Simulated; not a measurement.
# B: a listed cell, distorted in several ways

Aim: see how energy, forces, stress and gap of B answer to random distortions, further strains and shifts, swapped elements, distortions that keep the symmetry, other functionals. Nothing is relaxed unless a step says so.

Method: DFT PBE, scalar-relativistic, plane waves, PAW.

## (1) The structure to begin with

The structure is hexagonal, space group P6/mmm (No. 191). The conventional cell has a = 1.702 Å, b = 1.702 Å, c = 3.635 Å, α = 90.00°, β = 90.00°, γ = 120.00°. B (site symmetry 6/mmm) is surrounded by 6 B at 1.70 Å.

Structure file:

```
B
1.0
     1.70243    0.00000    0.00000
    -0.85122    1.47435    0.00000
     0.00000    0.00000    3.63542
B
1
Direct
  0.00000 0.00000 0.00000
```

The structure comes from the Materials Project (structure only).

## (2) A distortion that keeps the symmetry

Against the listed cell: strain xx, yy, zz, yz, xz, xy = -1.1, -1.1, -2.6, +0.0, +0.0, +0.0 %.

The input, input.yaml:

```yaml
crystal:
  lattice:
    - [1.6844558772, 0.0, 0.0]
    - [-0.8422279386, 1.4587815812, 0.0]
    - [0.0, 0.0, 3.542501442]
  atoms:
    - { symbol: B, position: [0.0, 0.0, 0.0] }
basis:
  ecutwfc: 420
kpoints:
  mp_grid: { grid: [27, 27, 12] }
hamiltonian:
  xc: pbe
scf:
  occupations: { method: gaussian, width: 0.1 }
output:
  forces: true
  stress: true
  eigenvalues: true
  populations: true
```

Command:

```console
dft run input.yaml --threads 1 --pin off --max-ram 1331MiB --backend cpu --events-out ev --progress --plain --runs-dir out
```

Output, cut to the lines that bear on the results:

```text
Warning: RAYON_NUM_THREADS=1 ignored (pool sized by the plan → 1); use --threads N
[...]
Pseudopotentials: kind: paw
Pseudopotential: B, paw, valence charge 3, recommended cutoff 420 eV (normal), B.paw
Functional definition: PBE
[...]
Crystal: 1 atoms, lattice volume = 8.705 Å³
Basis set: ecut = 420 eV, 173 PW (Γ), exchange–correlation on 24×24×48 points (8 copies of the dense FFT grid, shifted against one another)
Bands: 6, of which v1, the nominal top of the filled ones, is band 2 counted from 1 (1 counted from 0)
Symmetry: 24 space group operations
Space group: P6/mmm (ITA 191), of the structure as read, at distance tolerance 2.1e-5 Å
k-points: 525 of 8748
[...]
SCF iter   1: F=—  HF=-155.205404 eV  |F-HF|=—  |Δ(HF+E_count)|=         —  Δρ=1.78e-2  dr2=4.22e-2  ethr=1.77e-3  ⟨swp⟩=5.2  Hψ=26150  notcnv=0
[...]
SCF iter   6: F=-155.189418 eV  HF=-155.189418 eV  |F-HF|=8.47e-12  |Δ(HF+E_count)|=   4.91e-9  Δρ=6.90e-7  dr2=1.66e-11  ethr=9.70e-11  ⟨swp⟩=3.5  Hψ=13756  notcnv=0
[...]
SCF converged after 6 iterations
Free energy (F): -155.189418 eV
[...]
E sigma→0 (E₀):  -155.188831 eV
Entropy (-TS):   -0.001173 eV (-1.173 meV/atom)
Fermi energy:    8.325218 eV
[...]
--- Forces (eV/Å), atoms counted from 1 ---
  atom   1  B      0.00000000    -0.00000000     0.00000000
[...]
--- Stress (GPa, compression-positive) ---
       14.629812       0.000000       0.000000
        0.000000      14.629812       0.000000
        0.000000       0.000000       1.830083
  P = ⅓ Tr σ = 10.3632 GPa (103.632 kbar)
--- Band table (eV; the first three rows and the last of 525) ---
  k-point 0: bands = ["-9.1665", "1.4869", "10.7595", "34.0267", "34.0267", "35.8988"]
[...]
--- Löwdin populations: 1 site ---
  site symbol       q [e]
     0      B      2.9518
  spilling = 0.016056 (of n_electrons = 3.000000)
```

Wall time 17 s (1 thread of an x86-64 CPU, shared host); peak memory 0.31 GiB.

Site by site:

```tsv
atom	Löwdin electrons
B1	2.95
```

## (3) A change within a subgroup

Against the listed cell: strain xx, yy, zz, yz, xz, xy = +0.5, +0.6, -1.0, +0.0, -0.1, +0.0 %.

The input, input.yaml:

```yaml
crystal:
  lattice:
    - [1.710554184, 0.0, -0.0011917035]
    - [-0.855277092, 1.4834474689, 0.0005958518]
    - [-0.002544796, 0.0, 3.6007772702]
  atoms:
    - { symbol: B, position: [0.0, 0.0, 0.0] }
basis:
  ecutwfc: 420
kpoints:
  mp_grid: { grid: [24, 24, 10] }
hamiltonian:
  xc: pbe
scf:
  occupations: { method: gaussian, width: 0.1 }
output:
  forces: true
  stress: true
  eigenvalues: true
```

Command:

```console
dft run input.yaml --threads 1 --pin off --max-ram 1331MiB --backend cpu --events-out ev --progress --plain --runs-dir out
```

Output, cut to the lines that bear on the results:

```text
Warning: RAYON_NUM_THREADS=1 ignored (pool sized by the plan → 1); use --threads N
[...]
[... 3 set-up lines as earlier in the session ...]
[...]
Crystal: 1 atoms, lattice volume = 9.137 Å³
Basis set: ecut = 420 eV, 175 PW (Γ), exchange–correlation on 24×24×50 points (8 copies of the dense FFT grid, shifted against one another)
Bands: 6, of which v1, the nominal top of the filled ones, is band 2 counted from 1 (1 counted from 0)
Symmetry: 4 space group operations
Space group: C2/m (ITA 12), of the structure as read, at distance tolerance 2.1e-5 Å
k-points: 1514 of 5760
[...]
SCF iter   1: F=—  HF=-155.210988 eV  |F-HF|=—  |Δ(HF+E_count)|=         —  Δρ=1.69e-2  dr2=3.98e-2  ethr=1.77e-3  ⟨swp⟩=5.2  Hψ=74802  notcnv=0
[...]
SCF iter   6: F=-155.197249 eV  HF=-155.197249 eV  |F-HF|=2.98e-10  |Δ(HF+E_count)|=   1.08e-7  Δρ=1.94e-6  dr2=5.73e-10  ethr=3.33e-9  ⟨swp⟩=6.0  Hψ=46311  notcnv=0
[...]
SCF converged after 6 iterations
Free energy (F): -155.197249 eV
[...]
E sigma→0 (E₀):  -155.196566 eV
Entropy (-TS):   -0.001366 eV (-1.366 meV/atom)
Fermi energy:    7.849529 eV
[...]
--- Forces (eV/Å), atoms counted from 1 ---
  atom   1  B      0.00000000     0.00000000    -0.00000000
[...]
--- Stress (GPa, compression-positive) ---
        0.304402       0.000000      -0.007450
        0.000000      -0.185739      -0.000000
       -0.007450      -0.000000       1.488404
  P = ⅓ Tr σ = 0.5357 GPa (5.357 kbar)
--- Band table (eV; the first three rows and the last of 1514) ---
  k-point 0: bands = ["-9.3079", "1.2352", "10.3005", "32.3597", "32.4111", "34.5113"]
[...]
```

Wall time 28 s (1 thread of an x86-64 CPU, shared host); peak memory 0.41 GiB.

## (4) One element swapped, cell strained: B → Al, first probe

The change: Al takes all sites of B, and lengths are scaled by 1.264 as a first guess of the size; strain xx, yy, zz, yz, xz, xy = +2.8, +2.8, +1.3, +0.0, +0.0, +0.0 %.

The input, input.yaml:

```yaml
crystal:
  lattice:
    - [2.2116600349, 0.0, 0.0]
    - [-1.1058300174, 1.9153537747, 0.0]
    - [0.0, 0.0, 4.65389565]
  atoms:
    - { symbol: Al, position: [0.0, 0.0, 0.0] }
basis:
  ecutwfc: 420
kpoints:
  mp_grid: { grid: [9, 9, 4] }
hamiltonian:
  xc: pbe
scf:
  occupations: { method: gaussian, width: 0.1 }
output:
  forces: true
  stress: true
  eigenvalues: true
```

Command:

```console
dft run input.yaml --threads 1 --pin off --max-ram 1331MiB --backend cpu --events-out ev --progress --plain --runs-dir out
```

Output, cut to the lines that bear on the results:

```text
Warning: RAYON_NUM_THREADS=1 ignored (pool sized by the plan → 1); use --threads N
[...]
[... 1 set-up line as earlier in the session ...]
Pseudopotential: Al, paw, valence charge 3, recommended cutoff 420 eV (normal), Al.paw
[... 1 set-up line as earlier in the session ...]
[...]
Crystal: 1 atoms, lattice volume = 19.714 Å³
Basis set: ecut = 420 eV, 399 PW (Γ), exchange–correlation on 30×30×64 points (8 copies of the dense FFT grid, shifted against one another)
Bands: 6, of which v1, the nominal top of the filled ones, is band 2 counted from 1 (1 counted from 0)
[... 1 set-up line as earlier in the session ...]
Space group: P6/mmm (ITA 191), of the structure as read, at distance tolerance 2.7e-5 Å
k-points: 36 of 324
[...]
SCF iter   1: F=—  HF=-535.144984 eV  |F-HF|=—  |Δ(HF+E_count)|=         —  Δρ=5.25e-3  dr2=1.02e-2  ethr=1.77e-3  ⟨swp⟩=5.8  Hψ=2151  notcnv=0
[...]
SCF iter   6: F=-535.144873 eV  HF=-535.144873 eV  |F-HF|=8.07e-12  |Δ(HF+E_count)|=   1.27e-9  Δρ=3.37e-7  dr2=3.86e-11  ethr=2.12e-10  ⟨swp⟩=3.4  Hψ=902  notcnv=0
[...]
SCF converged after 6 iterations
Free energy (F): -535.144873 eV
[...]
E sigma→0 (E₀):  -535.143687 eV
Entropy (-TS):   -0.002373 eV (-2.373 meV/atom)
Fermi energy:    5.452057 eV
[...]
--- Forces (eV/Å), atoms counted from 1 ---
  atom   1  Al     0.00000000     0.00000000     0.00000000
[...]
--- Stress (GPa, compression-positive) ---
       84.751720      -0.000000       0.000000
       -0.000000      84.751720       0.000000
        0.000000       0.000000      -0.585900
  P = ⅓ Tr σ = 56.3058 GPa (563.058 kbar)
--- Band table (eV; the first three rows and the last of 36) ---
  k-point 0: bands = ["-6.3135", "2.2251", "6.5588", "21.5692", "24.4171", "24.7153"]
[...]
```

It took 3.2 s on 1 thread of an x86-64 CPU, shared host; peak memory 0.26 GiB.

## (5) Substitution of an element, cell strained: B → Al

input.yaml: that of step 4 with these lines changed.

```diff
@@ -10,3 +10,3 @@
 kpoints:
-  mp_grid: { grid: [9, 9, 4] }
+  mp_grid: { grid: [21, 21, 10] }
 hamiltonian:
```

Command:

```console
dft run input.yaml --threads 1 --pin off --max-ram 1331MiB --backend cpu --events-out ev --progress --plain --runs-dir out
```

Output, cut to the lines that bear on the results:

```text
Warning: RAYON_NUM_THREADS=1 ignored (pool sized by the plan → 1); use --threads N
[...]
[... 3 set-up lines as earlier in the session ...]
[...]
Crystal: 1 atoms, lattice volume = 19.714 Å³
Basis set: ecut = 420 eV, 399 PW (Γ), exchange–correlation on 30×30×64 points (8 copies of the dense FFT grid, shifted against one another)
Bands: 6, of which v1, the nominal top of the filled ones, is band 2 counted from 1 (1 counted from 0)
[... 2 set-up lines as earlier in the session ...]
k-points: 288 of 4410
[...]
SCF iter   1: F=—  HF=-535.119552 eV  |F-HF|=—  |Δ(HF+E_count)|=         —  Δρ=4.56e-3  dr2=7.24e-3  ethr=1.77e-3  ⟨swp⟩=5.7  Hψ=17215  notcnv=0
[...]
SCF iter   6: F=-535.121550 eV  HF=-535.121550 eV  |F-HF|=3.88e-10  |Δ(HF+E_count)|=   1.90e-8  Δρ=9.97e-7  dr2=3.95e-10  ethr=6.25e-10  ⟨swp⟩=3.6  Hψ=7902  notcnv=0
[...]
SCF converged after 6 iterations
Free energy (F): -535.121550 eV
[...]
E sigma→0 (E₀):  -535.119665 eV
Entropy (-TS):   -0.003771 eV (-3.771 meV/atom)
Fermi energy:    5.374726 eV
[...]
--- Forces (eV/Å), atoms counted from 1 ---
  atom   1  Al     0.00000000    -0.00000000     0.00000000
[...]
--- Stress (GPa, compression-positive) ---
       86.010908      -0.000000       0.000000
       -0.000000      86.010908       0.000000
        0.000000       0.000000      -1.374241
  P = ⅓ Tr σ = 56.8825 GPa (568.825 kbar)
--- Band table (eV; the first three rows and the last of 288) ---
  k-point 0: bands = ["-6.2684", "2.2392", "6.5373", "21.5665", "24.4160", "24.7763"]
[...]
```

Run time: 8.7 s. Hardware: 1 thread of an x86-64 CPU, shared host; peak memory 0.32 GiB.

## (6) A random distortion, cell strained

What differs from the listed cell: strain xx, yy, zz, yz, xz, xy = +3.6, +2.8, +3.0, -0.2, +0.3, -0.3 %.

The input, input.yaml:

```yaml
crystal:
  lattice:
    - [1.7642829876, -0.0054137388, 0.0049370574]
    - [-0.8868299291, 1.5181330055, -0.0055794087]
    - [0.0105427263, -0.0076707422, 3.7437220967]
  atoms:
    - { symbol: B, position: [0.0, 0.0, 0.0] }
basis:
  ecutwfc: 420
kpoints:
  mp_grid: { grid: [24, 24, 10] }
hamiltonian:
  xc: pbe
scf:
  occupations: { method: gaussian, width: 0.1 }
output:
  forces: true
  stress: true
  eigenvalues: true
  populations: true
```

Command:

```console
dft run input.yaml --threads 1 --pin off --max-ram 1331MiB --backend cpu --events-out ev --progress --plain --runs-dir out
```

Output, cut to the lines that bear on the results:

```text
Warning: RAYON_NUM_THREADS=1 ignored (pool sized by the plan → 1); use --threads N
[...]
[... 3 set-up lines as earlier in the session ...]
[...]
Crystal: 1 atoms, lattice volume = 10.009 Å³
Basis set: ecut = 420 eV, 175 PW (Γ), exchange–correlation on 24×24×54 points (8 copies of the dense FFT grid, shifted against one another)
Bands: 6, of which v1, the nominal top of the filled ones, is band 2 counted from 1 (1 counted from 0)
Symmetry: 2 space group operations
Space group: P-1 (ITA 2), of the structure as read, at distance tolerance 2.2e-5 Å
k-points: 2884 of 5760
[...]
SCF iter   1: F=—  HF=-155.179124 eV  |F-HF|=—  |Δ(HF+E_count)|=         —  Δρ=1.38e-2  dr2=2.93e-2  ethr=1.77e-3  ⟨swp⟩=4.9  Hψ=140747  notcnv=0
[...]
SCF iter   6: F=-155.169671 eV  HF=-155.169671 eV  |F-HF|=4.17e-11  |Δ(HF+E_count)|=   5.31e-8  Δρ=1.39e-6  dr2=2.84e-10  ethr=3.33e-9  ⟨swp⟩=6.2  Hψ=89111  notcnv=0
[...]
SCF converged after 6 iterations
Free energy (F): -155.169671 eV
[...]
E sigma→0 (E₀):  -155.168974 eV
Entropy (-TS):   -0.001393 eV (-1.393 meV/atom)
Fermi energy:    6.869687 eV
[...]
--- Forces (eV/Å), atoms counted from 1 ---
  atom   1  B      0.00000000     0.00000000     0.00000000
[...]
--- Stress (GPa, compression-positive) ---
      -18.763141       0.586315      -0.056811
        0.586315     -17.178428       0.042390
       -0.056811       0.042390       0.790887
  P = ⅓ Tr σ = -11.7169 GPa (-117.169 kbar)
--- Band table (eV; the first three rows and the last of 2884) ---
  k-point 0: bands = ["-9.6288", "0.6495", "9.4032", "29.5297", "29.8864", "31.5222"]
[...]
--- Löwdin populations: 1 site ---
  site symbol       q [e]
     0      B      2.9530
  spilling = 0.015654 (of n_electrons = 3.000000)
```

Run time: 80 s. Hardware: 1 thread of an x86-64 CPU, shared host; peak memory 0.53 GiB.

By site:

```tsv
atom	Löwdin electrons
B1	2.95
```

(Part 1 of 2 ends here.)
